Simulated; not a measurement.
# Si: B on a Si site, part 2 of 4

What does B on a Si site do to the electrons of Si? The defect is relaxed in a supercell and its densities are compared with the perfect crystal's.

DFT PBE, scalar-relativistic, plane waves, PAW.

### 3 Relaxing the defect cell

Atoms within 3.2 Å of the site are nudged at random by about 0.03 Å and given small starting moments, so that symmetry and spin can break.

The input, input.yaml:

```yaml
crystal:
  lattice:
    - [-1.0e-06, -7.691861, 0.0]
    - [6.1674, 1.922965, 6.288814]
    - [-7.661131, 1.922965, 6.288814]
  atoms:
    - { symbol: B, position: [0.2204306992, 0.4937321785, 0.3793919185], spin: 0.5 }
    - { symbol: Si, position: [0.468491, 0.992512, 0.881452] }
    - { symbol: Si, position: [0.718491, 0.492512, 0.381452] }
    - { symbol: Si, position: [0.968491, 0.992512, 0.881452] }
    - { symbol: Si, position: [0.031509, 0.007488, 0.118548] }
    - { symbol: Si, position: [0.2896200888, 0.5119367391, 0.6214901111], spin: 0.5 }
    - { symbol: Si, position: [0.531509, 0.007488, 0.118548] }
    - { symbol: Si, position: [0.781509, 0.507488, 0.618548] }
    - { symbol: Si, position: [0.163349, 0.885698, 0.767698] }
    - { symbol: Si, position: [0.663349, 0.885698, 0.767698] }
    - { symbol: Si, position: [0.4177011114, 0.3827665385, 0.2756330198], spin: 0.5 }
    - { symbol: Si, position: [0.9110248426, 0.3850332773, 0.2654688526], spin: 0.5 }
    - { symbol: Si, position: [0.086651, 0.614302, 0.732302] }
    - { symbol: Si, position: [0.586651, 0.614302, 0.732302] }
    - { symbol: Si, position: [0.336651, 0.114302, 0.232302] }
    - { symbol: Si, position: [0.836651, 0.114302, 0.232302] }
    - { symbol: Si, position: [0.014327, 0.241397, 0.815911] }
    - { symbol: Si, position: [0.514327, 0.241397, 0.815911] }
    - { symbol: Si, position: [0.2612695621, 0.7382636383, 0.3183519736], spin: 0.5 }
    - { symbol: Si, position: [0.764327, 0.741397, 0.315911] }
    - { symbol: Si, position: [0.235673, 0.258603, 0.684089] }
    - { symbol: Si, position: [0.735673, 0.258603, 0.684089] }
    - { symbol: Si, position: [0.485673, 0.758603, 0.184089] }
    - { symbol: Si, position: [0.985673, 0.758603, 0.184089] }
    - { symbol: Si, position: [0.146394, 0.019898, 0.565679] }
    - { symbol: Si, position: [0.646394, 0.019898, 0.565679] }
    - { symbol: Si, position: [0.396394, 0.519898, 0.065679] }
    - { symbol: Si, position: [0.896394, 0.519898, 0.065679] }
    - { symbol: Si, position: [0.103606, 0.480102, 0.934321] }
    - { symbol: Si, position: [0.603606, 0.480102, 0.934321] }
    - { symbol: Si, position: [0.353606, 0.980102, 0.434321] }
    - { symbol: Si, position: [0.853606, 0.980102, 0.434321] }
magnetization:
  spin_polarized: true
basis:
  ecutwfc: 420
  fft_grid_basis: typed
kpoints:
  mp_grid: { grid: [2, 2, 1] }
hamiltonian:
  xc: pbe
  pseudopotentials: { kind: paw }
scf:
  occupations: { method: gaussian, width: 0.05 }
output:
  forces: true
  stress: false
  eigenvalues: false
  bader: false
  write_density: false
  volumetric_format: npy
  populations: true
relax:
  adjacent_minimum: "off"
  max_steps: 30
  f_tol: 0.05
```

Command:

```sh
> dft run input.yaml --threads 4 --pin off --max-ram 10240MiB --backend cpu --events-out ev --progress --plain --runs-dir out
```

Output:

```text
settings of this run that can trade accuracy for cost: output.eigenvalues: false. Do not mix this run's numbers with those of runs without the same settings; the input reference describes each key
Warning: RAYON_NUM_THREADS=4 ignored (pool sized by the plan → 4); use --threads N
Engine: dft, aarch64-unknown-linux-gnu
Pseudopotentials: kind: paw
Pseudopotential: B, paw, valence charge 3, recommended cutoff 420 eV (normal), B.paw
Pseudopotential: Si, paw, valence charge 4, recommended cutoff 420 eV (normal), Si.paw
Functional definition: PBE
  parameter kappa = 0.804
  parameter beta = 0.06672455060314922
  exchange = pbe_x(kappa = kappa, mu = beta*pi^2/3)
  correlation = pbe_c(beta = beta)
Crystal: 32 atoms, lattice volume = 668.923 Å³
Basis set: ecut = 420 eV, 13067 PW (Γ), exchange–correlation on 108×128×144 points (8 copies of the dense FFT grid, shifted against one another)
Bands: 97, of which v1, the nominal top of the filled ones, is band 64 counted from 1 (63 counted from 0)
Symmetry: 1 space group operations
Space group: P1 (ITA 1), of the structure as read, at distance tolerance 8.7e-5 Å
Magnetic group: BNS 1.1 (UNI 1), of the structure as read, at distance tolerance 8.7e-5 Å
k-points: 4
Non-local potential: B, projectors of the file, l = 0: 2, l = 1: 2, l = 2: 1
Non-local potential: Si, projectors of the file, l = 0: 2, l = 1: 2, l = 2: 2
PAW form: soft (Blöchl's): semilocal exchange-correlation on the pseudo side does not see the compensation charge
PAW one-centre angular grid: B, 110 points (default); XC on 64 Gauss nodes
PAW one-centre angular grid: Si, 110 points (default); XC on 64 Gauss nodes
Initial density: superposition of atomic densities (chi_scale 0.1, normalization cell)
Starting moments: Σ|m| = 2.5 μB on 5 of 32 sites
Initial wavefunctions: pseudopotential atomic-orbital guess
Functional: x = pbe(κ = 0.804, μ = 0.2195149727645171), c = pbe(β = 0.06672455060314922)
SCF iter   1: F=—  HF=-19864.125271 eV  |F-HF|=—  |Δ(HF+E_count)|=         —  Δρ=2.32e-2 (↑2.21e-2 ↓2.32e-2)  dr2=1.48e1  dr2_m=1.14e-1  M=0.095 μB ∫|m|=0.623 μB  β_m=0.30  ethr=3.10e-3  ⟨swp⟩=6.6  Hψ=3822  notcnv=0  defer=38
preconditioner: auto → Resta (q_TF=auto, 2.068 Å⁻¹)  ε∞=5.1  [insulator: Δε(μ)=0.067 eV  Ē_g=7.943 eV  σ=0.050 eV  W_gap=0.65  n_scr=106 (ndim 8)  ℏωp=16.2 eV  f_vac=0.000  D(μ)=4.14/eV (n_scr^D=14)  ε∞_Penn≈5.1]
spin=Collinear: Resta preconditioning applied to the charge; magnetization (m = ρ↑ − ρ↓) channel mixes plain (no charge-response kernel on spin).
SCF iter   2: F=—  HF=-19862.596006 eV  |F-HF|=—  |Δ(HF+E_count)|=    1.53e0  Δρ=1.71e-2 (↑1.64e-2 ↓1.71e-2)  dr2=7.78e0  dr2_m=6.35e-2  M=0.024 μB ∫|m|=0.503 μB  β_m=0.30  ethr=3.10e-3  ⟨swp⟩=1.2  Hψ=899  notcnv=0  defer=71
SCF iter   3: F=—  HF=-19860.904749 eV  |F-HF|=—  |Δ(HF+E_count)|=    1.69e0  Δρ=4.00e-3 (↑4.00e-3 ↓3.92e-3)  dr2=4.46e-1  dr2_m=3.46e-2  M=0.006 μB ∫|m|=0.384 μB  β_m=0.30  ethr=3.10e-3  ⟨swp⟩=2.6  Hψ=936  notcnv=0  defer=71
SCF iter   4: F=—  HF=-19860.904752 eV  |F-HF|=—  |Δ(HF+E_count)|=   2.72e-6  Δρ=2.37e-3 (↑2.23e-3 ↓2.37e-3)  dr2=9.91e-2  dr2_m=1.91e-2  M=0.001 μB ∫|m|=0.300 μB  β_m=0.30  ethr=3.51e-4  ⟨swp⟩=2.2  Hψ=947  notcnv=0  defer=230
SCF iter   5: F=—  HF=-19860.954194 eV  |F-HF|=—  |Δ(HF+E_count)|=   4.94e-2  Δρ=1.67e-3 (↑1.52e-3 ↓1.67e-3)  dr2=2.15e-2  dr2_m=1.07e-2  M=0.000 μB ∫|m|=0.232 μB  β_m=0.30  ethr=7.80e-5  ⟨swp⟩=2.5  Hψ=1007  notcnv=0  defer=228
SCF iter   6: F=—  HF=-19860.979312 eV  |F-HF|=—  |Δ(HF+E_count)|=   2.51e-2  Δρ=1.08e-3 (↑1.08e-3 ↓1.06e-3)  dr2=6.46e-3  dr2_m=6.06e-3  M=0.000 μB ∫|m|=0.181 μB  β_m=0.30  ethr=1.69e-5  ⟨swp⟩=2.2  Hψ=1015  notcnv=0  defer=228
SCF iter   7: F=—  HF=-19860.992450 eV  |F-HF|=—  |Δ(HF+E_count)|=   1.31e-2  Δρ=7.64e-4 (↑7.64e-4 ↓7.54e-4)  dr2=4.74e-4  dr2_m=3.46e-3  M=0.000 μB ∫|m|=0.141 μB  β_m=0.30  ethr=5.09e-6  ⟨swp⟩=2.0  Hψ=1120  notcnv=0  defer=228
Mixer restart at iter 7: flushing history
spin-set hold released at iteration 7 (site moments contracting): the magnetisation degrees of freedom join the quasi-Newton model from the next iteration; the mixer history was flushed
SCF iter   8: F=—  HF=-19860.995526 eV  |F-HF|=—  |Δ(HF+E_count)|=   3.08e-3  Δρ=5.76e-4 (↑5.76e-4 ↓5.76e-4)  dr2=2.17e-4  dr2_m=2.00e-3  M=0.000 μB ∫|m|=0.110 μB  β_m=0.65  ethr=3.73e-7  ⟨swp⟩=2.1  Hψ=1011  notcnv=0  defer=228
SCF iter   9: F=—  HF=-19860.999929 eV  |F-HF|=—  |Δ(HF+E_count)|=   4.40e-3  Δρ=6.94e-5 (↑6.94e-5 ↓4.88e-5)  dr2=2.84e-5  dr2_m=1.99e-5  M=0.000 μB ∫|m|=0.017 μB  β_m=0.70  ethr=1.71e-7  ⟨swp⟩=3.2  Hψ=1448  notcnv=0  defer=228
SCF iter  10: F=—  HF=-19860.999981 eV  |F-HF|=—  |Δ(HF+E_count)|=   5.22e-5  Δρ=3.06e-5 (↑2.41e-5 ↓3.06e-5)  dr2=5.16e-6  dr2_m=4.27e-6  M=0.000 μB ∫|m|=0.008 μB  β_m=0.84  ethr=2.23e-8  ⟨swp⟩=3.9  Hψ=1964  notcnv=0
SCF iter  11: F=—  HF=-19860.999996 eV  |F-HF|=—  |Δ(HF+E_count)|=   1.45e-5  Δρ=8.81e-6 (↑8.81e-6 ↓8.21e-6)  dr2=1.10e-6  dr2_m=3.92e-7  M=0.000 μB ∫|m|=0.002 μB  β_m=0.90  ethr=4.06e-9  ⟨swp⟩=3.4  Hψ=1828  notcnv=0
SCF iter  12: F=-19860.999997 eV  HF=-19860.999997 eV  |F-HF|=4.56e-8  |Δ(HF+E_count)|=   1.55e-6  Δρ=2.28e-6 (↑2.28e-6 ↓1.85e-6)  dr2=8.86e-8  dr2_m=2.02e-8  M=0.000 μB ∫|m|=0.001 μB  ethr=8.67e-10  ⟨swp⟩=3.0  Hψ=1721  notcnv=0
WARN: the starting moments were not kept: the SCF closed with an absolute magnetisation of 5.4e-4 μB, where they sum to 2.5 μB in size (5 sites). That is at most 0.1 of that sum. Measured as dr2_m measures the in/out step, that magnetisation stands 1.0e-8 eV from none, at or under the dr2_threshold of 6.3e-5 eV: it is no larger than a step whose dr2_m would equal this threshold. The system may hold no moment; this SCF shows only that its start led to no more than that. To try another start: raise the starting moments (crystal.atoms[].spin, magnetization.per_species, magnetization.initial_magnetization, or on a non-collinear deck that types none of these the spinor_matrix: blocks that start its atoms; where the total moment is fixed, keep their sum and leave initial_magnetization as it is; typed ones take the place of any that the run laid by itself, positive ones on a crystal's lanthanoids without a Hubbard term where scf.initial_density.shell_occupations: [] is typed) or, if the notice of its spin-set hold's release reads "site moments contracting" or "site moments show no strong build", lengthen the hold (scf.mixing.spin_hold: { on: { confirm: 4 } }). Each may lead to a state that holds a moment. A second SCF, from the converged charge density, with the starting moments and any scf.initial_density.shell_occupations laid on it anew, would have followed, and was not run: the deck does not ask for one (magnetization.retry_lost_moments is false, the default). To let it run, set magnetization.retry_lost_moments: true and run the deck again, where that key's refused combinations let it; where memory then withholds it, that run's warning says so.
SCF 1 converged in 12 iterations: F = -19860.999997 eV  dr2 = 8.86e-8
relax step   1: F+E_penalty+E_count = -19860.99999750 eV  Δ(F+E_penalty+E_count) = +0.000e0 eV  max|allowed force component| = 1.960e0 eV/Å  Δτ_max = 0.0000 Å  (12 SCF iters, dr2 threshold 6.25e-5 eV, accepted)
[... 15 lines left out ...]
relax step   2: F+E_penalty+E_count = -19862.15841286 eV  Δ(F+E_penalty+E_count) = -1.158e0 eV  max|allowed force component| = 1.012e0 eV/Å  Δτ_max = 0.1949 Å  (6 SCF iters, dr2 threshold 1.00e-4 eV, accepted)
[... 12 lines left out ...]
relax step   3: F+E_penalty+E_count = -19862.34736809 eV  Δ(F+E_penalty+E_count) = -1.890e-1 eV  max|allowed force component| = 4.112e-1 eV/Å  Δτ_max = 0.1797 Å  (6 SCF iters, dr2 threshold 6.41e-5 eV, accepted)
[... 9 lines left out ...]
relax step   4: F+E_penalty+E_count = -19862.37100189 eV  Δ(F+E_penalty+E_count) = -2.363e-2 eV  max|allowed force component| = 2.923e-2 eV/Å  Δτ_max = 0.0376 Å  (5 SCF iters, dr2 threshold 2.79e-5 eV, accepted)
[... 8 lines left out ...]
relax step   5: F+E_penalty+E_count = -19862.37100338 eV  Δ(F+E_penalty+E_count) = -1.491e-6 eV  max|allowed force component| = 2.910e-2 eV/Å  Δτ_max = 0.0000 Å  (4 SCF iters, accepted)
SCF converged after 4 iterations
Magnetization: 0.0000 μB (63.5000 up, 63.5000 down)
Absolute magnetization: 0.0000 μB (∫|ρ↑−ρ↓|, with the PAW one-centre terms)
Spin contamination: 0.0000 ħ² per cell (⟨S²⟩ above its minimum at these occupations)
Per-site moments (μB) at R_I (Å): [(-1.2317584670958716e-8, 0.8490713940912231), (-2.6624324355317667e-8, 0.9690167758773698), (8.06025250378998e-8, 0.9649951683025393), (-1.8960723866293227e-8, 0.971257753218826), (2.9292965079089122e-8, 0.9667592604418379), (-2.238050868991627e-8, 0.8490713940912231), (8.890876314468235e-8, 0.9749688649189103), (6.858262935311208e-8, 0.9649951683025393), (4.056336774567179e-8, 0.9823119931228771), (4.188447296987711e-9, 0.9864212128950197), (-3.905669899810399e-8, 0.884382518702805), (-2.1502498815834053e-8, 0.8826273666751552), (-1.0137866759645668e-7, 0.9823119931228771), (1.3277750870484346e-8, 0.9864212128950197), (-1.074839968470275e-8, 0.9865518090746422), (-4.996889363104265e-8, 0.9927633025818117), (-2.4769520986897245e-9, 0.9669303571004794), (-1.6605532730145706e-8, 0.9634892074443585), (-1.2573888996635186e-7, 0.8534354252701981), (1.5132997511558315e-8, 0.9645902951672252), (-3.4658155397115136e-8, 0.9639357710861334), (-3.815898701597129e-9, 0.966207677802856), (6.7313394414862236e-9, 0.9671140992060392), (1.8691015164536934e-8, 0.9640937462028176), (1.799654990001308e-9, 0.9639357710861334), (8.251551478544152e-9, 0.966207677802856), (1.3904343030595992e-8, 0.9660939483566682), (1.7409399315469257e-8, 0.9640937462028176), (6.888057855796911e-8, 0.9660939483566682), (3.864355519082327e-8, 0.9634892074443585), (6.077307390564653e-8, 0.9666437922284601), (2.676151003386989e-8, 0.9641096262566056)]
Free energy (F): -19862.371003 eV
Harris-Foulkes:  -19862.371003 eV  (|F-HF|=5.96e-9)
Internal energy: -19862.371003 eV  (E = F + TS)
E sigma→0 (E₀):  -19862.371003 eV
Fermi energy:    5.369924 eV
--- Per-component energies (eV) ---
  E_band       = 82.164024
  E_kinetic    = 1282.235413
  E_local      = -1141.424162  (includes V_loc(G=0)·N_el)
  E_nonlocal   = 810.057202
  E_hartree    = 342.619993
  E_xc         = -1734.561503
  E_vxc        = -1476.118845  (∫ρ·V_xc dr)
  E_paw        = -15972.956541  (= ΣΔE_a)
  E_vpaw       = -77.825684  (= ΣTr[D̂ρ^β])
  E_aug_tail   = 0.000188  (compensation charges beyond the density's cutoff)
  E_ewald      = -3448.341593
  E_smearing   = -0.000000  (= −TS)
  E_closure    = -0.000000  (closes the sum)
  Σ components = -19862.371003   (vs F -19862.371003, Δ=0.00e0)
--- Forces (eV/Å), atoms counted from 1 ---
  atom   1  B      0.02135909    -0.01816071    -0.02272707
  atom   2  Si     0.00255706    -0.00334650     0.00583293
  atom   3  Si     0.01242197    -0.00618819    -0.02089317
  atom   4  Si     0.00222479     0.00381421     0.00379735
  atom   5  Si     0.00225308     0.00673645    -0.00894210
  atom   6  Si    -0.00159148    -0.01983753     0.01777152
  atom   7  Si    -0.00076290    -0.00343205     0.00835031
  atom   8  Si     0.00593874     0.01588182    -0.00018401
  atom   9  Si     0.00173258    -0.00157698     0.01088412
  atom  10  Si    -0.00351309     0.00314059     0.00225178
  atom  11  Si    -0.02910321    -0.00294504     0.02111424
  atom  12  Si    -0.00145992     0.02432693    -0.00280627
  atom  13  Si    -0.01188052    -0.00286059    -0.00783528
  atom  14  Si    -0.02149794     0.01106449    -0.00294753
  atom  15  Si     0.01001669    -0.00562132     0.00384131
  atom  16  Si     0.01005821     0.00140785     0.00761316
  atom  17  Si    -0.00318324     0.00100064    -0.00279121
  atom  18  Si     0.01216827     0.00314988     0.00072074
  atom  19  Si     0.01202666    -0.00356644     0.00474447
  atom  20  Si    -0.00677714     0.00211043    -0.00864162
  atom  21  Si     0.00430193    -0.00296094    -0.00413244
  atom  22  Si    -0.00471686    -0.00102434     0.00441056
  atom  23  Si     0.00310873    -0.00298186     0.00660408
  atom  24  Si    -0.00392161     0.00165362     0.00145663
  atom  25  Si    -0.01437516     0.00232627    -0.00812964
  atom  26  Si     0.00967424    -0.00118174    -0.00268383
  atom  27  Si    -0.00316314    -0.00244445     0.00402385
  atom  28  Si    -0.00954207     0.00852999    -0.00246901
  atom  29  Si     0.00687135     0.00433527    -0.00260648
  atom  30  Si     0.00211124    -0.01173716     0.00258833
  atom  31  Si    -0.00028006    -0.00123407    -0.00414846
  atom  32  Si    -0.00305957     0.00161636    -0.00405640
  max |Σ_I F_I| component: 1.09e-5 eV/Å
--- Relaxed structure (5 steps of the walk, 5 accepted, 0 SCFs on fresh bases) ---
  F+E_penalty+E_count = -19862.37100338 eV   max|allowed force component| = 2.910e-2 eV/Å
  atoms:
    - { symbol: B, position: [0.21928864028825806, 0.4976806863510731, 0.3800218093469049] }
    - { symbol: Si, position: [0.4686410722870886, 0.9942898232992243, 0.8847794090464618] }
    - { symbol: Si, position: [0.7175041222716241, 0.4910037240432468, 0.38064065691320054] }
    - { symbol: Si, position: [0.9688395079991841, 0.9917808963967945, 0.8829364281851433] }
    - { symbol: Si, position: [0.0340522914835658, 0.00677107010548561, 0.12128960973893545] }
    - { symbol: Si, position: [0.27349930825815855, 0.5033085791335412, 0.5880711160781352] }
    - { symbol: Si, position: [0.5342977178451268, 0.013559572471463513, 0.12413892249769] }
    - { symbol: Si, position: [0.7823968651130342, 0.5092977379389403, 0.617538688210313] }
    - { symbol: Si, position: [0.1634882687771064, 0.8819508974256196, 0.7679700218092915] }
    - { symbol: Si, position: [0.6614589038808103, 0.8831531680612178, 0.7677255580364678] }
    - { symbol: Si, position: [0.3942296508956569, 0.39644753189238197, 0.2811148635212912] }
    - { symbol: Si, position: [0.9453382000606534, 0.39812371733082697, 0.2791618827491856] }
    - { symbol: Si, position: [0.09266168417744863, 0.6116588048476307, 0.7257288522129685] }
    - { symbol: Si, position: [0.5767749326656197, 0.6115239549202176, 0.7273363004784699] }
    - { symbol: Si, position: [0.33671396641299584, 0.12122488580475257, 0.23966782088577432] }
    - { symbol: Si, position: [0.8451717601829536, 0.12356716983720709, 0.23759377913192775] }
    - { symbol: Si, position: [0.015806796123893657, 0.2405970886642282, 0.8129013067132529] }
    - { symbol: Si, position: [0.5112289542272067, 0.24208956264137693, 0.8144630684198623] }
    - { symbol: Si, position: [0.2601915520356335, 0.7180694660353287, 0.32306326676863095] }
    - { symbol: Si, position: [0.7640951915689835, 0.7408557227458048, 0.3159408711453563] }
    - { symbol: Si, position: [0.23547945185833133, 0.26164593361620364, 0.676264733855645] }
    - { symbol: Si, position: [0.7350522066969127, 0.2593040116438387, 0.6831723106497316] }
    - { symbol: Si, position: [0.48332464683878346, 0.7608214709683124, 0.18755377054141867] }
    - { symbol: Si, position: [0.990550860037413, 0.7574714997064169, 0.18663536505849437] }
    - { symbol: Si, position: [0.1478044749637678, 0.015232647309360858, 0.5674885834851856] }
    - { symbol: Si, position: [0.6437775076945597, 0.016373475101655377, 0.5661465274956258] }
    - { symbol: Si, position: [0.3949557482032173, 0.5169088877727289, 0.07056583774004332] }
    - { symbol: Si, position: [0.8982071964933168, 0.5170416066356941, 0.06629025775068723] }
    - { symbol: Si, position: [0.10660857845074467, 0.48327204468038293, 0.9308292156596003] }
    - { symbol: Si, position: [0.6019482467555002, 0.48219025244640557, 0.9350620605955257] }
    - { symbol: Si, position: [0.349930580868068, 0.9695070473807446, 0.43202950521257494] }
    - { symbol: Si, position: [0.8557024186843832, 0.9822164344918942, 0.4349064756662069] }
--- Löwdin populations: 32 sites ---
  site symbol       q [e]    m [muB]
     0      B      3.7353    -0.0000
     1     Si      3.9584    -0.0000
     2     Si      3.9772     0.0000
     3     Si      3.9546    -0.0000
     4     Si      3.9607     0.0000
     5     Si      3.7743    -0.0000
     6     Si      3.9517     0.0000
     7     Si      3.9538     0.0000
     8     Si      3.9445     0.0000
     9     Si      3.9438     0.0000
    10     Si      3.7813    -0.0000
    11     Si      3.7731    -0.0000
    12     Si      3.9541    -0.0000
    13     Si      3.9470     0.0000
    14     Si      3.9541    -0.0000
    15     Si      3.9542    -0.0000
    16     Si      3.9631     0.0000
    17     Si      3.9630    -0.0000
    18     Si      3.7884    -0.0000
    19     Si      3.9636     0.0000
    20     Si      3.9695    -0.0000
    21     Si      3.9633    -0.0000
    22     Si      3.9772     0.0000
    23     Si      3.9739     0.0000
    24     Si      3.9544     0.0000
    25     Si      3.9547     0.0000
    26     Si      3.9623     0.0000
    27     Si      3.9659     0.0000
    28     Si      3.9544     0.0000
    29     Si      3.9564     0.0000
    30     Si      3.9558     0.0000
    31     Si      3.9533     0.0000
  spilling = 0.009941 (of n_electrons = 127.000000)
settings of this run that can trade accuracy for cost: output.eigenvalues: false. Do not mix this run's numbers with those of runs without the same settings; the input reference describes each key
```

Wall time 43 s (4 threads of Arm Neoverse V1, shared host); peak memory 1.9 GiB.

```csv
step,energy from step 1 (eV),largest force component (eV/Å)
1,0.000,1.960
2,-1.158,1.012
3,-1.347,0.411
4,-1.371,0.029
5,-1.371,0.029
```

(Part 2 of 4 ends here.)
